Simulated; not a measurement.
# MgO: one atom moved over a plane, part 2 of 2

This session takes MgO and sets out to map the energy of atom 3 (O) over a plane.

DFT PBEsol, scalar-relativistic, plane waves, PAW. Earlier steps stand in the parts before.

### Step 13. p = -0.300, q = -0.600

The input, input.yaml:

```yaml
crystal:
  lattice:
    - [3.3077869865, 0.0, 0.0]
    - [-1.6538934933, 2.8646275606, 0.0]
    - [0.0, 0.0, 4.98288167]
  atoms:
    - { symbol: Mg, position: [0.3333333333, 0.6666666667, 0.00215974] }
    - { symbol: Mg, position: [0.6666666667, 0.3333333333, 0.50215974] }
    - { symbol: O, position: [0.2321761177, 0.5926144453, 0.2820280087] }
    - { symbol: O, position: [0.6666666667, 0.3333333333, 0.90244026] }
basis:
  ecutwfc: 420
kpoints:
  mp_grid: { grid: [9, 9, 6] }
hamiltonian:
  xc: pbesol
scf:
  occupations: { method: gaussian, width: 0.05 }
output:
  forces: true
  stress: true
  eigenvalues: true
```

Output (excerpt; [...] marks lines left out):

```text
Warning: RAYON_NUM_THREADS=1 ignored (pool sized by the plan → 1); use --threads N
[...]
Pseudopotentials: kind: paw
Pseudopotential: Mg, paw, valence charge 10, recommended cutoff 420 eV (normal), Mg.paw
Pseudopotential: O, paw, valence charge 6, recommended cutoff 420 eV (normal), O.paw
Functional definition: PBEsol
[...]
Crystal: 4 atoms, lattice volume = 47.216 Å³
Basis set: ecut = 420 eV, 929 PW (Γ), exchange–correlation on 48×48×72 points (8 copies of the dense FFT grid, shifted against one another)
Bands: 20, of which v1, the nominal top of the filled ones, is band 16 counted from 1 (15 counted from 0)
Symmetry: 1 space group operations
Space group: P1 (ITA 1), of the structure as read, at distance tolerance 3.6e-5 Å
k-points: 244 of 486 (time reversal used)
[...]
SCF iter   8: F=-4946.593564 eV  HF=-4946.593564 eV  |F-HF|=5.35e-9  |Δ(HF+E_count)|=   1.26e-7  Δρ=4.28e-6  dr2=7.42e-9  ethr=3.13e-10  ⟨swp⟩=6.0  Hψ=21253  notcnv=0
[...]
SCF converged after 8 iterations
Free energy (F): -4946.593564 eV
[...]
E sigma→0 (E₀):  -4946.593564 eV
Fermi energy:    6.411714 eV
[...]
--- Forces (eV/Å), atoms counted from 1 ---
  atom   1  Mg     2.84317071     2.83315864   -19.13125654
  atom   2  Mg    -0.72725745    -0.39283410    -1.50701039
  atom   3  O     -1.79700977    -2.23577612    23.30831475
  atom   4  O     -0.31890817    -0.20454453    -2.67000554
[...]
--- Stress (GPa, compression-positive) ---
        2.284887       3.703494     -14.804994
        3.703490      -0.274355     -14.169135
      -14.805013     -14.169137      92.758537
  P = ⅓ Tr σ = 31.5897 GPa (315.897 kbar)
--- Band table (eV; the first three rows and the last of 244) ---
  k-point 0: bands = ["-67.5216", "-65.3359", "-34.5251", "-34.4648", "-34.4019", "-32.6863", "-32.1898", "-32.1769", "-11.2121", "-9.9887", "1.8621", "4.0739", "4.4368", "4.5624", "4.7352", "5.0675", "7.7208", "13.0883", "14.5488", "18.3732"]
[...]
```

Wall time 6.4 s (1 thread of an x86-64 CPU, shared host); peak memory 0.54 GiB.

### Step 14. Point p = -0.300, q = 0.000

Changes to input.yaml since step 13:

```diff
@@ -8,3 +8,3 @@
     - { symbol: Mg, position: [0.6666666667, 0.3333333333, 0.50215974] }
-    - { symbol: O, position: [0.2321761177, 0.5926144453, 0.2820280087] }
+    - { symbol: O, position: [0.2321761177, 0.5926144453, 0.40244026] }
     - { symbol: O, position: [0.6666666667, 0.3333333333, 0.90244026] }
```

Output (excerpt; [...] marks lines left out):

```text
[...]
SCF converged after 7 iterations
Free energy (F): -4950.635179 eV
[...]
E sigma→0 (E₀):  -4950.635179 eV
Fermi energy:    6.612082 eV
[...]
--- Forces (eV/Å), atoms counted from 1 ---
  atom   1  Mg    -0.16982983    -0.17429803     0.14723573
  atom   2  Mg    -4.15463385    -2.39591612     1.03523273
  atom   3  O      4.51212368     2.70259548    -1.13650867
  atom   4  O     -0.18763205    -0.13235679    -0.04595547
[...]
--- Stress (GPa, compression-positive) ---
       15.316133       9.539893      -6.290228
        9.539890      -0.500375      -3.400588
       -6.290231      -3.400589       1.898845
  P = ⅓ Tr σ = 5.5715 GPa (55.715 kbar)
--- Band table (eV; the first three rows and the last of 244) ---
  k-point 0: bands = ["-66.5386", "-66.3999", "-33.5210", "-33.4738", "-33.4701", "-33.3654", "-33.3586", "-33.3380", "-11.2475", "-10.3910", "1.6170", "4.0054", "4.2856", "4.5075", "4.5410", "4.9956", "8.2285", "13.2916", "14.9946", "18.5386"]
[...]
```

Wall time 6 s (1 thread of an x86-64 CPU, shared host); peak memory 0.55 GiB.

### Step 15. Point p = -0.300, q = 0.600

Changes to input.yaml since step 14:

```diff
@@ -8,3 +8,3 @@
     - { symbol: Mg, position: [0.6666666667, 0.3333333333, 0.50215974] }
-    - { symbol: O, position: [0.2321761177, 0.5926144453, 0.40244026] }
+    - { symbol: O, position: [0.2321761177, 0.5926144453, 0.5228525113] }
     - { symbol: O, position: [0.6666666667, 0.3333333333, 0.90244026] }
```

Output (excerpt; [...] marks lines left out):

```text
Warning: RAYON_NUM_THREADS=1 ignored (pool sized by the plan → 1); use --threads N
[...]
Pseudopotentials: kind: paw
Pseudopotential: Mg, paw, valence charge 10, recommended cutoff 420 eV (normal), Mg.paw
Pseudopotential: O, paw, valence charge 6, recommended cutoff 420 eV (normal), O.paw
Functional definition: PBEsol
[...]
Crystal: 4 atoms, lattice volume = 47.216 Å³
Basis set: ecut = 420 eV, 929 PW (Γ), exchange–correlation on 48×48×72 points (8 copies of the dense FFT grid, shifted against one another)
Bands: 20, of which v1, the nominal top of the filled ones, is band 16 counted from 1 (15 counted from 0)
Symmetry: 1 space group operations
Space group: P1 (ITA 1), of the structure as read, at distance tolerance 3.6e-5 Å
k-points: 244 of 486 (time reversal used)
[...]
SCF converged after 7 iterations
Free energy (F): -4949.217427 eV
[...]
E sigma→0 (E₀):  -4949.217427 eV
Fermi energy:    6.489264 eV
[...]
--- Forces (eV/Å), atoms counted from 1 ---
  atom   1  Mg    -0.19406649    -0.19677942    -1.32839976
  atom   2  Mg    -6.40081608    -3.70264537     0.94474554
  atom   3  O      6.93859604     4.14982439    -2.59265566
  atom   4  O     -0.34368589    -0.25038297     2.97631315
[...]
--- Stress (GPa, compression-positive) ---
       32.363499      15.830220       0.973501
       15.830223       5.647964       0.470482
        0.973509       0.470487      -4.382891
  P = ⅓ Tr σ = 11.2095 GPa (112.095 kbar)
--- Band table (eV; the first three rows and the last of 244) ---
  k-point 0: bands = ["-66.9134", "-66.0831", "-33.9101", "-33.8304", "-33.8274", "-33.0797", "-33.0453", "-33.0071", "-11.2547", "-10.0498", "1.6524", "3.9595", "4.3850", "4.6442", "4.8452", "5.3339", "7.5971", "13.9451", "14.7649", "18.7045"]
[...]
```

Run time: 5.9 s. Hardware: 1 thread of an x86-64 CPU, shared host; peak memory 0.53 GiB.

### Step 16. At p = 0.000, q = -0.300

Changes to input.yaml since step 15:

```diff
@@ -8,3 +8,3 @@
     - { symbol: Mg, position: [0.6666666667, 0.3333333333, 0.50215974] }
-    - { symbol: O, position: [0.2321761177, 0.5926144453, 0.5228525113] }
+    - { symbol: O, position: [0.3333333333, 0.6666666667, 0.3422341343] }
     - { symbol: O, position: [0.6666666667, 0.3333333333, 0.90244026] }
```

Output (excerpt; [...] marks lines left out):

```text
[...]
SCF converged after 7 iterations
Free energy (F): -4950.518327 eV
[...]
E sigma→0 (E₀):  -4950.518327 eV
Fermi energy:    6.447506 eV
[...]
--- Forces (eV/Å), atoms counted from 1 ---
  atom   1  Mg    -0.00000000     0.00000000    -3.82918900
  atom   2  Mg     0.00000000    -0.00000000    -1.10228740
  atom   3  O      0.00000000    -0.00000000     6.28340970
  atom   4  O     -0.00000000     0.00000000    -1.35188415
[...]
--- Stress (GPa, compression-positive) ---
       -2.756154       0.000000      -0.000000
        0.000000      -2.756154      -0.000000
       -0.000000      -0.000000      24.336788
  P = ⅓ Tr σ = 6.2748 GPa (62.748 kbar)
--- Band table (eV; the first three rows and the last of 62) ---
  k-point 0: bands = ["-67.0002", "-65.8889", "-33.9514", "-33.9514", "-33.9331", "-32.9130", "-32.8202", "-32.8202", "-11.2539", "-10.3242", "1.6682", "4.2359", "4.2359", "4.6247", "4.6247", "4.7315", "8.1360", "13.1648", "14.9602", "18.8279"]
[...]
```

It took 1.8 s on 1 thread of an x86-64 CPU, shared host; peak memory 0.4 GiB.

### Step 17. p = 0.000, q = 0.300

Changes to input.yaml since step 16:

```diff
@@ -8,3 +8,3 @@
     - { symbol: Mg, position: [0.6666666667, 0.3333333333, 0.50215974] }
-    - { symbol: O, position: [0.3333333333, 0.6666666667, 0.3422341343] }
+    - { symbol: O, position: [0.3333333333, 0.6666666667, 0.4626463857] }
     - { symbol: O, position: [0.6666666667, 0.3333333333, 0.90244026] }
```

Output (excerpt; [...] marks lines left out):

```text
[...]
SCF converged after 7 iterations
Free energy (F): -4950.924951 eV
[...]
E sigma→0 (E₀):  -4950.924951 eV
Fermi energy:    6.632941 eV
[...]
--- Forces (eV/Å), atoms counted from 1 ---
  atom   1  Mg     0.00000000     0.00000000    -0.23199340
  atom   2  Mg     0.00000000    -0.00000000     0.79652939
  atom   3  O     -0.00000000     0.00000000    -1.98007733
  atom   4  O      0.00000000    -0.00000000     1.41552889
[...]
--- Stress (GPa, compression-positive) ---
        4.784078       0.000000      -0.000000
        0.000000       4.784078      -0.000000
       -0.000000      -0.000000      -5.474234
  P = ⅓ Tr σ = 1.3646 GPa (13.646 kbar)
--- Band table (eV; the first three rows and the last of 62) ---
  k-point 0: bands = ["-66.8297", "-66.1890", "-33.8125", "-33.7557", "-33.7557", "-33.1868", "-33.1163", "-33.1163", "-11.2338", "-10.3156", "1.6552", "4.1013", "4.1013", "4.5437", "4.5437", "5.1492", "8.1167", "13.6750", "15.1116", "19.0205"]
[...]
```

It took 1.8 s on 1 thread of an x86-64 CPU, shared host; peak memory 0.4 GiB.

### Step 18. p = 0.300, q = -0.600

Changes to input.yaml since step 17:

```diff
@@ -8,3 +8,3 @@
     - { symbol: Mg, position: [0.6666666667, 0.3333333333, 0.50215974] }
-    - { symbol: O, position: [0.3333333333, 0.6666666667, 0.4626463857] }
+    - { symbol: O, position: [0.434490549, 0.7407188881, 0.2820280087] }
     - { symbol: O, position: [0.6666666667, 0.3333333333, 0.90244026] }
```

Output (excerpt; [...] marks lines left out):

```text
[...]
SCF converged after 8 iterations
Free energy (F): -4946.654561 eV
[...]
E sigma→0 (E₀):  -4946.654561 eV
Fermi energy:    6.385090 eV
[...]
--- Forces (eV/Å), atoms counted from 1 ---
  atom   1  Mg    -2.82058476    -2.83105493   -19.11017994
  atom   2  Mg     0.05556078     0.37604504    -1.69477779
  atom   3  O      2.67365611     2.24974307    23.45174024
  atom   4  O      0.09135530     0.20526251    -2.64674020
[...]
--- Stress (GPa, compression-positive) ---
       -0.676596       1.321952      13.499751
        1.321955       1.536710      14.088914
       13.499784      14.088956      91.735418
  P = ⅓ Tr σ = 30.8652 GPa (308.652 kbar)
--- Band table (eV; the first three rows and the last of 244) ---
  k-point 0: bands = ["-67.5422", "-65.3375", "-34.5526", "-34.4732", "-34.4269", "-32.6889", "-32.1874", "-32.1817", "-11.2033", "-9.9898", "1.8741", "4.0517", "4.4364", "4.5825", "4.8310", "4.9684", "7.7310", "13.0902", "14.5770", "18.3058"]
[...]
```

It took 6.5 s on 1 thread of an x86-64 CPU, shared host; peak memory 0.54 GiB.

### Step 19. The scan collected

Energy above the undisturbed cell in eV/cell; points alike by symmetry are filled in, and a dash was not computed:

| p \ q | -0.600 | -0.300 | 0.000 | 0.300 | 0.600 |
| --- | --- | --- | --- | --- | --- |
| -0.600 | 4.004 | 2.532 | 3.982 | 6.157 | 7.293 |
| -0.300 | 4.684 | – | 0.643 | – | 2.061 |
| 0.000 | 5.196 | 0.760 | 0.000 | 0.353 | 1.078 |
| 0.300 | 4.623 | – | – | – | – |
| 0.600 | 3.447 | – | 1.428 | – | 3.259 |

Pressure in GPa:

```
 p \ q  -0.600  -0.300  0.000  0.300  0.600
-0.600    28.9    20.2   28.9   40.2   44.5
-0.300    31.6       –    5.6      –   11.2
 0.000    34.0     6.3    0.3    1.4    3.6
 0.300    30.9       –      –      –      –
 0.600    23.1       –   11.5      –   20.7
```

Gap on the mesh in eV:

```csv
p \ q,-0.600,-0.300,0.000,0.300,0.600
-0.600,1.93,2.67,3.03,2.80,1.93
-0.300,2.62,–,3.23,–,2.22
0.000,2.87,3.38,3.34,2.97,2.34
0.300,2.69,–,–,–,–
0.600,2.25,–,2.89,–,1.94
```

### Step 20. What came out

What follows sums up all 2 parts.

| quantity | value |
| --- | --- |
| highest point | 7.293 eV/cell at (p, q) = (-0.600, 0.600) |
| lowest point away from the origin | 0.353 eV/cell at (0.000, 0.300) |

In words: The undisturbed cell is the lowest computed point. The gap on the mesh runs from 1.93 to 3.38 eV over the map. Where forces pass 15 eV/Å atoms stand far too close, the PAW spheres overlap strongly and those numbers are rough.
